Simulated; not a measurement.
# Taking charge from the 4s level of As³⁺ in fractions

Aim: follow energy and eigenvalue as charge leaves the 4s level of As³⁺ bit by bit, and test Janak's theorem, Slater's transition state and the straight-line condition.

Program: a radial shooting solver on a logarithmic mesh, Libxc functionals. Level of theory: scalar-relativistic Kohn-Sham, PBEsol, spin-polarised, spherical densities, point nucleus. These are calculated values, not measurements, unless marked.

## Step 1: What is computed

| Item | Value |
| --- | --- |
| element | arsenic (Z = 33) |
| charge | +3 |
| electrons | 30 |
| configuration | [Ar] 3d10 4s(up 1, down 1) |

A shell typed twice in an input gives spin up, then spin down.

## Step 2: Start: [Ar] 3d10 4s(up 1, down 1)

Settings of this run:

```text
Z 33
configuration [Ar] 3d10 4s1 4s1
relativity scalar-relativistic
functional pbe_sol,pbe_sol
spin polarised
nucleus point
c 137.035999084
```

## Step 3: 0.125 electron removed from 4s

Settings of this run:

```text
Z 33
configuration [Ar] 3d10 4s1 4s0.875
relativity scalar-relativistic
functional pbe_sol,pbe_sol
spin polarised
nucleus point
c 137.035999084
```

## Step 4: 0.25 electron removed from 4s

Settings of this run:

```text
Z 33
configuration [Ar] 3d10 4s1 4s0.75
relativity scalar-relativistic
functional pbe_sol,pbe_sol
spin polarised
nucleus point
c 137.035999084
```

## Step 5: 0.375 electron removed from 4s

Settings of this run:

```text
Z 33
configuration [Ar] 3d10 4s1 4s0.625
relativity scalar-relativistic
functional pbe_sol,pbe_sol
spin polarised
nucleus point
c 137.035999084
```

## Step 6: 0.5 electron removed from 4s

Settings of this run:

```text
Z 33
configuration [Ar] 3d10 4s1 4s0.5
relativity scalar-relativistic
functional pbe_sol,pbe_sol
spin polarised
nucleus point
c 137.035999084
```

## Step 7: 0.625 electron removed from 4s

Settings of this run:

```text
Z 33
configuration [Ar] 3d10 4s1 4s0.375
relativity scalar-relativistic
functional pbe_sol,pbe_sol
spin polarised
nucleus point
c 137.035999084
```

## Step 8: 0.75 electron removed from 4s

Settings of this run:

```text
Z 33
configuration [Ar] 3d10 4s1 4s0.25
relativity scalar-relativistic
functional pbe_sol,pbe_sol
spin polarised
nucleus point
c 137.035999084
```

## Step 9: 0.875 electron removed from 4s

Settings of this run:

```text
Z 33
configuration [Ar] 3d10 4s1 4s0.125
relativity scalar-relativistic
functional pbe_sol,pbe_sol
spin polarised
nucleus point
c 137.035999084
```

## Step 10: 1 electron removed from 4s

Settings of this run:

```text
Z 33
configuration [Ar] 3d10 4s1 4s0
relativity scalar-relativistic
functional pbe_sol,pbe_sol
spin polarised
nucleus point
c 137.035999084
```

Q: Predict the outcome of this session. Wanted: for each run, removed; E − E(0); eigenvalue; E minus straight line.

The runs gave:

```
removed (e)  E − E(0) (eV)  eigenvalue (eV)  E minus straight line (eV)
          0          0.000          -44.462                       0.000
      0.125          5.646          -45.885                      -0.619
       0.25         11.470          -47.305                      -1.061
      0.375         17.471          -48.721                      -1.325
        0.5         23.648          -50.133                      -1.413
      0.625         30.002          -51.543                      -1.324
       0.75         36.533          -52.954                      -1.059
      0.875         43.240          -54.373                      -0.618
          1         50.123          -55.733                       0.000
```

In words: Removing the whole electron costs 50.123 eV, against 44.462 eV from minus the starting eigenvalue. Slater's transition state, half an electron removed, gives 50.133 eV. The trapezoid integral of minus the eigenvalue gives 50.126 eV over the range, against 50.123 eV from the energies (Janak's theorem; approximate here, since the scalar-relativistic density holds large components alone). The eigenvalue moves by 11.3 eV per electron. E bends below the straight line by 1.41 eV at 0.5 electron removed: the delocalisation error of the functional. NIST lists 50.2 eV (measured) for the ionisation energy of As³⁺.

**Sources of the measured values.**

From NIST: ionisation energy of As³⁺ 50.15 ± 0.06 eV.

Cost: 9 timed runs behind this took 0.2 to 0.22 s of wall time each (median 0.21 s), on one thread (processor not recorded).
